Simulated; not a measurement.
**C4H2F4: reading failed and doubtful runs**

3 inputs were typed for C4H2F4. Each is run as it stands; the log then has to tell whether the result can be used.

Program: an electronic-structure code, Gaussian basis. Level of theory: the settings change from run to run. These are calculated values, not measurements.

### Step 1. The relaxed structure

The structure was relaxed beforehand with PBE0-D4 in a triple-zeta def2 set.

SMILES `FC(F)C#CC(F)F`, 10 atoms, charge 0, spin multiplicity 1.

Atoms are counted from 1 here; the program's logs count them from 0.

Bond lengths: F1–C2 1.353 Å, C2–F3 1.353 Å, C2–C4 1.461 Å, C2–H9 1.095 Å, C4–C5 1.198 Å, C5–C6 1.461 Å, C6–F7 1.353 Å, C6–F8 1.353 Å, C6–H10 1.095 Å. Angles: F1–C2–F3 107.9°, F1–C2–C4 110.3°, F1–C2–H9 108.3°, F3–C2–C4 110.2°, F3–C2–H9 108.3°, C4–C2–H9 111.8°, C2–C4–C5 177.2°, C4–C5–C6 177.2°, C5–C6–F7 110.2°, C5–C6–F8 110.2°, C5–C6–H10 111.8°, F7–C6–F8 107.9°, F7–C6–H10 108.3°, F8–C6–H10 108.3°.

### Step 2. Input 1

The input, in.yaml:

```yaml
crystal:
  periodic: [false, false, false]
  atoms:
    - {symbol: F, position_ang: [1.140872, -1.572131, 2.057147]}
    - {symbol: C, position_ang: [-0.105636, -1.377133, 1.569452]}
    - {symbol: F, position_ang: [-0.519284, -2.494143, 0.990402]}
    - {symbol: C, position_ang: [0.080900, -0.587786, 0.161306]}
    - {symbol: C, position_ang: [-0.097517, 0.366463, -0.489656]}
    - {symbol: C, position_ang: [-0.020221, 1.433946, -1.524982]}
    - {symbol: F, position_ang: [-1.209870, 1.309959, -2.394080]}
    - {symbol: F, position_ang: [0.298796, 2.873416, -0.986950]}
    - {symbol: H, position_ang: [-0.803553, -1.105166, 2.378195]}
    - {symbol: H, position_ang: [0.580762, 1.176082, -2.261082]}
basis:
  gaussian: {orbitals: def2-TZVP}
total_charge: -3
magnetization: {spin_polarized: true, initial_magnetization: 1}
hamiltonian: {xc: {name: r2SCANh}, dispersion: d3bjatm}
scf: {lower_state_search: light}
output: {forces: true}
```

Started as:

```
$ dft run in.yaml --threads 4 --pin off --events-out ev --progress --plain --max-ram 11315MiB
```

Standard output, shortened:

```text
Functional definition: r2SCANh
  name "r2SCANh"
  cite "Bursch, Neugebauer, Ehlert & Grimme, J. Chem. Phys. 156, 134105 (2022) doi:10.1063/5.0086040"
  cite "Furness, Kaplan, Ning, Perdew & Sun, J. Phys. Chem. Lett. 11, 8208 (2020) doi:10.1021/acs.jpclett.0c02405"
  cite "Furness, Kaplan, Ning, Perdew & Sun, J. Phys. Chem. Lett. 11, 9248 (2020) doi:10.1021/acs.jpclett.0c03077"
  parent r2scan
[...]
1432 factors; their error is unknown
[...]
a density is far from that of the atoms, so the factors are made again for it
1870 factors; integrals over basis functions are off by at most 8.6e-4 eV
mean field -15024.95143495 eV, -552.1567809565 hartree, gradient 2.1e-5 eV, S^2 1.105282; 0 other end points of the search recorded, 0 dependent functions left out
[...]
reference -15024.95144568 eV, -552.1567813507 hartree; 33, 32 occupied and 227, 228 virtual orbitals, 1870 factors
Total energy: -15024.99955446 eV, -552.1585493160 hartree
Atom 0 at     1.140872    -1.572131     2.057147 Å, force     1.640969    -0.677291     1.235306 eV/Å
Atom 1 at    -0.105636    -1.377133     1.569452 Å, force    -0.044917     4.492504    -4.709715 eV/Å
Atom 2 at    -0.519284    -2.494143     0.990402 Å, force    -1.444619    -4.237109     0.559798 eV/Å
Atom 3 at     0.080900    -0.587786     0.161306 Å, force     3.173348    -9.069604     6.826210 eV/Å
Atom 4 at    -0.097517     0.366463    -0.489656 Å, force    -2.615836    12.624256    -7.236020 eV/Å
Atom 5 at    -0.020221     1.433946    -1.524982 Å, force    -4.190739    -4.969109     5.825096 eV/Å
Atom 6 at    -1.209870     1.309959    -2.394080 Å, force    -1.289316     0.338203    -0.154292 eV/Å
Atom 7 at     0.298796     2.873416    -0.986950 Å, force     0.670186     1.544563     0.297577 eV/Å
Atom 8 at    -0.803553    -1.105166     2.378195 Å, force    -0.897268    -0.176713     1.768543 eV/Å
Atom 9 at     0.580762     1.176082    -2.261082 Å, force     4.998193     0.130301    -4.412503 eV/Å
Dipole moment:     0.252031    -0.441201    -0.126335 e Å
```

It took 36 s on 4 threads of Intel Xeon 6975P-C, shared host; peak memory 1.3 GiB.

Diagnosis: The run converged, but a converged run isn't a right one. The charge is far from anything that the molecule holds. The typed spin has to follow the charge. Its coordinates are also moved off the relaxed structure (shortest distance 0.98 Å, against 1.09 Å), and have to be restored too. It asks for charge -3; the species has 0. Its energy belongs to another ion. Cure: type the charge that the molecule really has.

### Step 3. Input 2

The input, in.yaml:

```yaml
crystal:
  periodic: [false, false, false]
  atoms:
    - {symbol: F, position_ang: [1.488917, -1.748469, 2.710848]}
    - {symbol: C, position_ang: [-0.002340, -1.727535, 1.914567]}
    - {symbol: F, position_ang: [-0.292497, -3.281557, 1.315356]}
    - {symbol: C, position_ang: [0.028473, -0.518402, 0.546104]}
    - {symbol: C, position_ang: [-0.004020, 0.506720, -0.544389]}
    - {symbol: C, position_ang: [0.024316, 1.715802, -1.912941]}
    - {symbol: F, position_ang: [-1.454065, 1.705426, -2.733037]}
    - {symbol: F, position_ang: [0.272551, 3.275826, -1.310370]}
    - {symbol: H, position_ang: [-0.974550, -1.431721, 2.830785]}
    - {symbol: H, position_ang: [1.017092, 1.439911, -2.813171]}
basis:
  gaussian: {orbitals: LANL2DZ, fitting: {mean_field: def2-universal-jkfit}}
hamiltonian: {xc: {name: wB97}}
output: {forces: true}
```

The command is unchanged.

Standard output:

```text
Error: <dir> can't be read: No such file or directory (os error 2)
```

Wall time 0.05 s (4 threads of Intel Xeon 6975P-C, shared host).

**Diagnosis.** The run ended at the input check. Its message: «<dir> can't be read: No such file or directory (os error 2)» The program finds no basis under the name given. What to do: choose a basis that the program's library holds for every element. Its coordinates are also moved off the relaxed structure.

### Step 4. Input 3

The input, in.yaml:

```yaml
crystal:
  periodic: [false, false, false]
  atoms:
    - {symbol: F, position_ang: [1.191134, -1.398775, 2.168678]}
    - {symbol: C, position_ang: [-0.001872, -1.382028, 1.531654]}
    - {symbol: F, position_ang: [-0.233998, -2.625246, 1.052285]}
    - {symbol: C, position_ang: [0.022778, -0.414722, 0.436883]}
    - {symbol: C, position_ang: [-0.003216, 0.405376, -0.435511]}
    - {symbol: C, position_ang: [0.019452, 1.372641, -1.530353]}
    - {symbol: F, position_ang: [-1.163252, 1.364341, -2.186430]}
    - {symbol: F, position_ang: [0.218041, 2.620661, -1.048296]}
    - {symbol: H, position_ang: [-0.779640, -1.145377, 2.264628]}
    - {symbol: H, position_ang: [0.813674, 1.151929, -2.250537]}
basis:
  gaussian: {orbitals: def2-SVPD}
hamiltonian: {xc: {name: B2PLYP}, dispersion: rvv10}
correlation: {electrons: outside_noble_gas}
accuracy: high
output: {forces: true}
```

Launched as before.

Standard output:

```text
Error: invalid value for `hamiltonian.dispersion`: this functional's text states its nonlocal part
```

Run time: 0.05 s. Hardware: 4 threads of Intel Xeon 6975P-C, shared host.

**Diagnosis.** Refused before any calculation. The dispersion term doesn't go with the functional. Fix: leave the dispersion key out, or pick one that has parameters for this functional.

### Step 5. Summary

| input | level | ended | cause | time |
| --- | --- | --- | --- | --- |
| 1 | r2SCANh/def2-TZVP | converged | the charge is far from anything that the molecule holds | 36 s |
| 2 | wB97/LANL2DZ | refused | the program finds no basis under the name given | 0.05 s |
| 3 | B2PLYP/def2-SVPD | refused | the dispersion term doesn't go with the functional | 0.05 s |

In words: 1 converged, 2 refused. A refusal costs next to no computing time. The dangerous case is the input that converges on a wrong geometry, charge, spin, basis or grid: often only a look at the input shows it.

A small anion of this charge may not be bound in the gas phase; the finite basis can hold electrons that would leave.
